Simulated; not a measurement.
# RuF3: one candidate structure, part 3 of 3

Aim: relax RuF3 from this start, structure listed in a database for this formula (P-1, No. 2), and see where it ends.

DFT PBE, scalar-relativistic, plane waves, PAW. The steps go on from the part before.

## Step 6: Second relaxation, mesh chosen anew

input.yaml

```yaml
crystal:
  lattice:
    - [5.0896511789, -0.0035731301, -0.0030108511]
    - [-2.5417433615, 4.4121941347, -0.0115063956]
    - [-2.5430287296, -1.4528181559, 4.628436759]
  atoms:
    - { symbol: Ru, position: [0.0, 0.5, 0.5], spin: 0.69 }
    - { symbol: Ru, position: [0.0, 0.0, 0.0], spin: 0.69 }
    - { symbol: F, position: [0.4998930507, 0.8931336628, 0.749911174] }
    - { symbol: F, position: [0.8568388201, 0.6068366127, 0.7501103182] }
    - { symbol: F, position: [0.8567122626, 0.7500197086, 0.2500212136] }
    - { symbol: F, position: [0.1431611799, 0.3931633873, 0.2498896818] }
    - { symbol: F, position: [0.5001069493, 0.1068663372, 0.250088826] }
    - { symbol: F, position: [0.1432877374, 0.2499802914, 0.7499787864] }
basis:
  ecutwfc: 420
kpoints:
  mp_grid: { grid: [10, 10, 10] }
hamiltonian:
  xc: pbe
scf:
  occupations: { method: gaussian, width: 0.1 }
output:
  forces: true
  stress: true
  eigenvalues: true
  populations: true
magnetization:
  spin_polarized: true
relax:
  adjacent_minimum: "off"
  f_tol: 0.01
  max_steps: 80
  cell: { stress_tol: 0.05 }
```

Run with:

```bash
dft run input.yaml --threads 4 --pin off --max-ram 10240MiB --backend cpu --events-out ev --progress --plain --runs-dir out
```

Output (excerpt; [...] marks lines left out):

```text
Warning: RAYON_NUM_THREADS=4 ignored (pool sized by the plan → 4); use --threads N
[...]
Pseudopotentials: kind: paw
Pseudopotential: Ru, paw, valence charge 16, recommended cutoff 420 eV (normal), Ru.paw
Pseudopotential: F, paw, valence charge 7, recommended cutoff 420 eV (normal), F.paw
Functional definition: PBE
[...]
Crystal: 8 atoms, lattice volume = 103.767 Å³
[...]
    - { symbol: F, position: [0.5001069493, 0.1068663372, 0.250088826] }
    - { symbol: F, position: [0.14328773739999995, 0.24998029139999994, 0.7499787863999999] }
--- Löwdin populations: 8 sites ---
  site symbol       q [e]    m [muB]
     0     Ru     14.6430     0.8094
     1     Ru     14.6430     0.8094
     2      F      7.4131     0.0580
     3      F      7.4131     0.0580
     4      F      7.4131     0.0580
     5      F      7.4131     0.0580
     6      F      7.4131     0.0580
     7      F      7.4131     0.0580
  spilling = 0.003186 (of n_electrons = 74.000000)
```

It took 4.1 min on 4 threads of Arm Neoverse V1, shared host; peak memory 2.7 GiB.

Relaxation path:

| step | E - E(step 1) (eV/cell) | largest force component (eV/Å) | pressure (GPa) | volume (Å³) |
| --- | --- | --- | --- | --- |
| 1 | 0.0000 | 0.0005 | 0.01 | 103.77 |
| 2 | 0.0000 | 0.0005 | 0.01 | 103.77 |

Step 1 is the start. Step 2 repeats the geometry before it on a plane-wave basis chosen anew for that cell, so its energy need not be comparable with the rows above.

Lengths and angles in the start's conventional setting:

|  | before | after | change |
| --- | --- | --- | --- |
| a (Å) | 5.092 | 5.092 | 0.0 % |
| b (Å) | 5.092 | 5.092 | 0.0 % |
| c (Å) | 13.868 | 13.868 | 0.0 % |
| volume (Å³/atom) | 12.97 | 12.97 | 0.0 % |
| shortest distance (Å) | 2.007 | 2.007 | 0.0 % |
| space group (0.01 Å) | R-3c | R-3c | same |

By site:

```
atom  moment in the atom's sphere (μB)  Löwdin electrons
 Ru1                              0.62             14.64
 Ru2                              0.62             14.64
  F3                              0.05              7.41
  F4                              0.05              7.41
  F5                              0.05              7.41
  F6                              0.05              7.41
  F7                              0.05              7.41
  F8                              0.05              7.41
```

The Löwdin counts miss 0.24 of the 74 electrons, which the atomic orbitals do not span, so they are no charges.

## Step 7: Variant: dr2_threshold 1.0e-08

Edit input.yaml of step 6 so:

```diff
@@ -22,13 +22,8 @@
   occupations: { method: gaussian, width: 0.1 }
+  convergence: { dr2_threshold: 1.0e-08 }
 output:
   forces: true
+  eigenvalues: true
   stress: true
-  eigenvalues: true
-  populations: true
 magnetization:
   spin_polarized: true
-relax:
-  adjacent_minimum: "off"
-  f_tol: 0.01
-  max_steps: 80
-  cell: { stress_tol: 0.05 }
```

Run with:

```bash
dft run input.yaml --threads 4 --pin off --max-ram 10240MiB --backend cpu --events-out ev --progress --plain --runs-dir out
```

Output:

```text
Warning: output.stress: scf.convergence.dr2_threshold = 1e-8 eV is looser than the 8e-10 eV advised for a printed stress (1e-10 eV for each atom of the cell: 8). What an SCF threshold leaves in a stress goes as its square root, and in the free energy as the threshold itself, and one threshold admits the most on a small cell: of the crystals measured, under no hybrid functional and no lock of the moments, on runs that ended without the residual-converged pass, on stresses that held no estimate of that error, the worst erred by over 100 MPa in a component at 1e-7 eV an atom and by under 5 at 1e-10. Set scf.convergence.dr2_threshold to 8e-10 eV or tighter. The threshold is an SCF's pass mark: one that does not reach it within its budget of iterations ends unconverged, or closes short of it on a stop that the run arms, and scf.convergence.dr2_threshold's page says what that costs each kind of run
Warning: RAYON_NUM_THREADS=4 ignored (pool sized by the plan → 4); use --threads N
[... 9 set-up lines as earlier in the session ...]
Crystal: 8 atoms, lattice volume = 103.767 Å³
Basis set: ecut = 420 eV, 2067 PW (Γ), exchange–correlation on 72×72×80 points (8 copies of the dense FFT grid, shifted against one another)
Bands: 46, of which v1, the nominal top of the filled ones, is band 37 counted from 1 (36 counted from 0)
[... 1 set-up line as earlier in the session ...]
Space group: P-1 (ITA 2), of the structure as read, at distance tolerance 4.7e-5 Å
Magnetic group: BNS 2.4 (UNI 4), of the structure as read, at distance tolerance 4.7e-5 Å
k-points: 504 of 1000
[... 5 set-up lines as earlier in the session ...]
Initial density: superposition of atomic densities (chi_scale 0.1, normalization cell, long waves kept (reshape's long-wave potential 0.03 eV rms))
Starting moments: Σ|m| = 1.38 μB on 2 of 8 sites
[... 2 set-up lines as earlier in the session ...]
SCF iter   1: F=—  HF=-16606.415020 eV  |F-HF|=—  |Δ(HF+E_count)|=         —  Δρ=7.63e-2 (↑7.63e-2 ↓7.17e-2)  dr2=1.67e1  dr2_m=1.50e-1  M=1.676 μB ∫|m|=1.687 μB  β_m=0.30  ethr=3.10e-3  ⟨swp⟩=6.0  Hψ=173856  notcnv=0
Mixer restart at iter 1: flushing history
preconditioner: auto → Kerker (q_TF=auto, 2.579 Å⁻¹)  [metal: Δε(μ)=0.003 eV  Ē_g=12.781 eV  σ=0.100 eV  W_gap=0.02  n_scr=26 (ndim 8)  ℏωp=27.8 eV  f_vac=0.104  D(μ)=6.23/eV (n_scr^D=58)]
spin=Collinear: Kerker preconditioning applied to the charge; magnetization (m = ρ↑ − ρ↓) channel mixes plain (no charge-response kernel on spin).
SCF iter   2: F=—  HF=-16603.596391 eV  |F-HF|=—  |Δ(HF+E_count)|=    2.82e0  Δρ=4.68e-2 (↑4.68e-2 ↓3.18e-2)  dr2=3.46e0  dr2_m=1.48e-1  M=1.973 μB ∫|m|=1.986 μB  β_m=0.41  ethr=3.10e-3  ⟨swp⟩=2.8  Hψ=91111  notcnv=0  defer=3770
SCF iter   3: F=—  HF=-16603.254763 eV  |F-HF|=—  |Δ(HF+E_count)|=   3.42e-1  Δρ=2.09e-2 (↑2.09e-2 ↓1.37e-2)  dr2=4.06e-1  dr2_m=3.38e-2  M=1.999 μB ∫|m|=2.019 μB  β_m=0.64  ethr=3.10e-3  ⟨swp⟩=2.0  Hψ=64865  notcnv=0  defer=3693
SCF iter   4: F=—  HF=-16603.489809 eV  |F-HF|=—  |Δ(HF+E_count)|=   2.35e-1  Δρ=4.77e-3 (↑4.33e-3 ↓4.77e-3)  dr2=6.03e-2  dr2_m=3.10e-3  M=2.000 μB ∫|m|=2.026 μB  β_m=0.80  ethr=5.48e-4  ⟨swp⟩=3.0  Hψ=96719  notcnv=0  defer=3666
SCF iter   5: F=—  HF=-16603.507105 eV  |F-HF|=—  |Δ(HF+E_count)|=   1.73e-2  Δρ=1.05e-3 (↑9.67e-4 ↓1.05e-3)  dr2=6.35e-3  dr2_m=7.09e-5  M=2.000 μB ∫|m|=2.027 μB  β_m=0.90  ethr=8.15e-5  ⟨swp⟩=2.0  Hψ=88022  notcnv=0  defer=3666
SCF iter   6: F=—  HF=-16603.510102 eV  |F-HF|=—  |Δ(HF+E_count)|=   3.00e-3  Δρ=6.30e-4 (↑6.30e-4 ↓6.19e-4)  dr2=1.99e-3  dr2_m=7.67e-6  M=2.000 μB ∫|m|=2.027 μB  β_m=0.95  ethr=8.59e-6  ⟨swp⟩=2.1  Hψ=70399  notcnv=0  defer=3666
SCF iter   7: F=—  HF=-16603.511182 eV  |F-HF|=—  |Δ(HF+E_count)|=   1.08e-3  Δρ=2.95e-4 (↑2.10e-4 ↓2.95e-4)  dr2=2.30e-4  dr2_m=3.01e-5  M=2.000 μB ∫|m|=2.027 μB  β_m=0.97  ethr=2.68e-6  ⟨swp⟩=2.3  Hψ=65970  notcnv=0  defer=3666
SCF iter   8: F=—  HF=-16603.511291 eV  |F-HF|=—  |Δ(HF+E_count)|=   1.09e-4  Δρ=9.24e-5 (↑6.88e-5 ↓9.24e-5)  dr2=1.32e-5  dr2_m=3.37e-6  M=2.000 μB ∫|m|=2.027 μB  β_m=0.99  ethr=3.11e-7  ⟨swp⟩=2.0  Hψ=67703  notcnv=0  defer=3666
SCF iter   9: F=—  HF=-16603.511300 eV  |F-HF|=—  |Δ(HF+E_count)|=   9.55e-6  Δρ=6.37e-5 (↑4.93e-5 ↓6.37e-5)  dr2=7.13e-6  dr2_m=3.01e-7  M=2.000 μB ∫|m|=2.027 μB  β_m=0.82  ethr=1.78e-8  ⟨swp⟩=2.0  Hψ=76169  notcnv=0  defer=3666
SCF iter  10: F=—  HF=-16603.511300 eV  |F-HF|=—  |Δ(HF+E_count)|=   3.95e-7  Δρ=1.85e-5 (↑1.25e-5 ↓1.85e-5)  dr2=6.36e-7  dr2_m=4.74e-8  M=2.000 μB ∫|m|=2.027 μB  β_m=0.91  ethr=9.63e-9  ⟨swp⟩=2.0  Hψ=68804  notcnv=0  defer=3666
SCF iter  11: F=—  HF=-16603.511300 eV  |F-HF|=—  |Δ(HF+E_count)|=   4.41e-7  Δρ=7.13e-6 (↑6.07e-6 ↓7.13e-6)  dr2=1.28e-7  dr2_m=6.29e-9  M=2.000 μB ∫|m|=2.027 μB  β_m=0.96  ethr=8.59e-10  ⟨swp⟩=2.0  Hψ=82804  notcnv=0  defer=3666
SCF iter  12: F=—  HF=-16603.511300 eV  |F-HF|=—  |Δ(HF+E_count)|=   3.56e-8  Δρ=2.04e-6 (↑1.50e-6 ↓2.04e-6)  dr2=9.85e-9  dr2_m=8.37e-10  M=2.000 μB ∫|m|=2.027 μB  β_m=0.98  ethr=1.72e-10  ⟨swp⟩=2.0  Hψ=73194  notcnv=0  defer=3666
SCF iter  13: F=—  HF=-16603.511300 eV  |F-HF|=—  |Δ(HF+E_count)|=   1.13e-8  Δρ=1.50e-6 (↑5.18e-7 ↓1.50e-6)  dr2=4.45e-9  dr2_m=5.25e-10  M=2.000 μB ∫|m|=2.027 μB  β_m=0.99  ethr=1.33e-11  ⟨swp⟩=2.4  Hψ=77464  notcnv=0  defer=3666
SCF iter  14: F=—  HF=-16603.511300 eV  |F-HF|=—  |Δ(HF+E_count)|=   1.81e-9  Δρ=2.14e-6 (↑2.53e-7 ↓2.14e-6)  dr2=1.07e-8  dr2_m=1.00e-9  M=2.000 μB ∫|m|=2.027 μB  β_m=0.99  ethr=6.02e-12  ⟨swp⟩=2.1  Hψ=67855  notcnv=0  defer=3666
SCF iter  15: F=-16603.511300 eV  HF=-16603.511300 eV  |F-HF|=8.40e-10  |Δ(HF+E_count)|=  2.07e-10  Δρ=6.38e-7 (↑8.49e-8 ↓6.38e-7)  dr2=9.95e-10  dr2_m=8.56e-11  M=2.000 μB ∫|m|=2.027 μB  ethr=6.02e-12  ⟨swp⟩=8.4  Hψ=145035  notcnv=0
SCF 1 converged in 15 iterations: F = -16603.511300 eV  dr2 = 9.95e-10
SCF converged after 15 iterations
Magnetization: 2.0000 μB (38.0000 up, 36.0000 down)
Absolute magnetization: 2.0287 μB (∫|ρ↑−ρ↓|, with the PAW one-centre terms)
Spin contamination: 0.0038 ħ² per cell (⟨S²⟩ above its minimum at these occupations)
Per-site moments (μB) at R_I (Å): [(0.6241666119598183, 0.8278065910078927), (0.6241595103050896, 0.8277905854690998), (0.05081522824849089, 0.8277905854690998), (0.05079882529381464, 0.8278065910078927), (0.05080100723991231, 0.8278251934229848), (0.05079882529381462, 0.8278065910078927), (0.0508152282484909, 0.8277905854690998), (0.050801007239912335, 0.8278251934229844)]
Free energy (F): -16603.511300 eV
Harris-Foulkes:  -16603.511300 eV  (|F-HF|=8.40e-10)
Internal energy: -16603.494113 eV  (E = F + TS)
E sigma→0 (E₀):  -16603.502707 eV
Entropy (-TS):   -0.017187 eV (-2.148 meV/atom)
Fermi energy:    7.088748 eV
--- Per-component energies (eV) ---
  E_band       = -794.241235
  E_kinetic    = 2251.258665
  E_local      = -7982.905968  (includes V_loc(G=0)·N_el)
  E_nonlocal   = 1135.867464
  E_hartree    = 2859.612141
  E_xc         = -849.209294
  E_vxc        = -1077.710172  (∫ρ·V_xc dr)
  E_paw        = -8125.513654  (= ΣΔE_a)
  E_vpaw       = -839.988018  (= ΣTr[D̂ρ^β])
  E_aug_tail   = 0.012516  (compensation charges beyond the density's cutoff)
  E_ewald      = -5892.615984
  E_smearing   = -0.017187  (= −TS)
  E_closure    = 0.000000  (closes the sum)
  Σ components = -16603.511300   (vs F -16603.511300, Δ=0.00e0)
--- Forces (eV/Å), atoms counted from 1 ---
  atom   1  Ru     0.00000000     0.00000000     0.00000000
  atom   2  Ru     0.00000000     0.00000000     0.00000000
  atom   3  F      0.00007278    -0.00002093     0.00007654
  atom   4  F      0.00028248     0.00037523    -0.00017921
  atom   5  F      0.00045896     0.00005115    -0.00012845
  atom   6  F     -0.00028248    -0.00037523     0.00017921
  atom   7  F     -0.00007278     0.00002093    -0.00007654
  atom   8  F     -0.00045896    -0.00005115     0.00012845
  max |Σ_I F_I| component: 5.42e-20 eV/Å
--- Stress (GPa, compression-positive) ---
        0.028103      -0.000055       0.001209
       -0.000055       0.007587      -0.004186
        0.001209      -0.004186      -0.015121
  P = ⅓ Tr σ = 0.0069 GPa (0.069 kbar)
--- Band table (eV; the first three rows and the last of 1008) ---
  k-point 0 ↑: bands = ["-66.4692", "-66.4668", "-36.6892", "-36.6480", "-36.4306", "-36.4300", "-36.3948", "-36.3943", "-17.4699", "-17.0536", "-17.0530", "-16.7360", "-16.6868", "-16.6865", "-1.1244", "-1.1238", "-0.6593", "0.1368", "0.1374", "0.1489", "0.6702", "0.6708", "1.0084", "1.7886", "2.0215", "2.4475", "2.4492", "2.4857", "2.4862", "2.6454", "2.6534", "2.6543", "5.3651", "5.5889", "5.5894", "6.3935", "6.3939", "6.8697", "8.1585", "8.1592", "10.3812", "10.3817", "11.1744", "16.9138", "18.2947", "18.6038"]
  k-point 1 ↑: bands = ["-66.4692", "-66.4668", "-36.6882", "-36.6489", "-36.4297", "-36.4291", "-36.3956", "-36.3951", "-17.4528", "-17.0449", "-17.0443", "-16.7550", "-16.6960", "-16.6958", "-1.0893", "-1.0887", "-0.6108", "0.1682", "0.1769", "0.1776", "0.6126", "0.6130", "0.9521", "1.8128", "2.0227", "2.3480", "2.3496", "2.4965", "2.4969", "2.5555", "2.6585", "2.6593", "5.4208", "5.6551", "5.6557", "6.4409", "6.4412", "6.8371", "8.1676", "8.1683", "10.3089", "10.3094", "11.2976", "16.6313", "18.3535", "18.6221"]
  k-point 2 ↑: bands = ["-66.4690", "-66.4670", "-36.6853", "-36.6519", "-36.4272", "-36.4266", "-36.3982", "-36.3977", "-17.4032", "-17.0196", "-17.0191", "-16.8098", "-16.7229", "-16.7227", "-0.9865", "-0.9859", "-0.4744", "0.2313", "0.2896", "0.2903", "0.4567", "0.4569", "0.8068", "1.8787", "1.9576", "2.1147", "2.1163", "2.3685", "2.4923", "2.4927", "2.6690", "2.6698", "5.5661", "5.8294", "5.8299", "6.5497", "6.5499", "6.7422", "8.2142", "8.2147", "10.1004", "10.1008", "11.6502", "15.9940", "18.5103", "18.6792"]
  k-point 503 ↓: bands = ["-65.8714", "-65.8706", "-35.9252", "-35.9133", "-35.8714", "-35.8499", "-35.8367", "-35.8297", "-17.1523", "-16.9929", "-16.9309", "-16.7404", "-16.6721", "-16.6573", "-1.0306", "-0.9743", "-0.8243", "0.0794", "0.9170", "0.9823", "1.2248", "1.2383", "1.4694", "1.6121", "1.8547", "1.8570", "2.0592", "2.1872", "2.2953", "2.5844", "2.6773", "2.7095", "6.1678", "6.4619", "6.6445", "6.9795", "7.3391", "7.4896", "8.4439", "8.8553", "9.4755", "10.7278", "14.9820", "15.0689", "16.6929", "17.0137"]
```

Run time: 2.3 min. Hardware: 4 threads of Arm Neoverse V1, shared host; peak memory 2.6 GiB.

| run | ending | energy change | pressure (GPa) | gap (eV) | abs. moment (μB) | force (eV/Å) | cycles | time |
| --- | --- | --- | --- | --- | --- | --- | --- | --- |
| step 6 | converged | 0 | 0.0 | 0.00 | 2.03 | 0.00 | - | 4.1 min |
| variant | converged | 0.0 meV/atom | 0.0 | 0.00 | 2.03 | 0.00 | 15 | 2.3 min |

The changed convergence setting doesn't alter the result here (within 0.5 meV/atom).

## Step 8: Results

The summary covers parts 1 to 3. Changes of volume or cell count from the first structure of part 1.

Formation energies count from the elements, computed with the same settings in runs not shown here.

| quantity | value |
| --- | --- |
| cell (conventional) | a = 5.092 Å, b = 5.092 Å, c = 13.868 Å, α = 90.00°, β = 90.00°, γ = 120.00° |
| space group | R-3c (No. 167) |
| volume | 12.97 Å³/atom |
| gap on the mesh | none (metal) |
| formation energy from the elements | -1.570 eV/atom |
| largest moment | 0.62 μB |

In words: The structure ended in another space group than at the start: P-1 to R-3c. With -1.57 eV/atom it lies under the elements, which doesn't yet make it stable against other compounds of them.
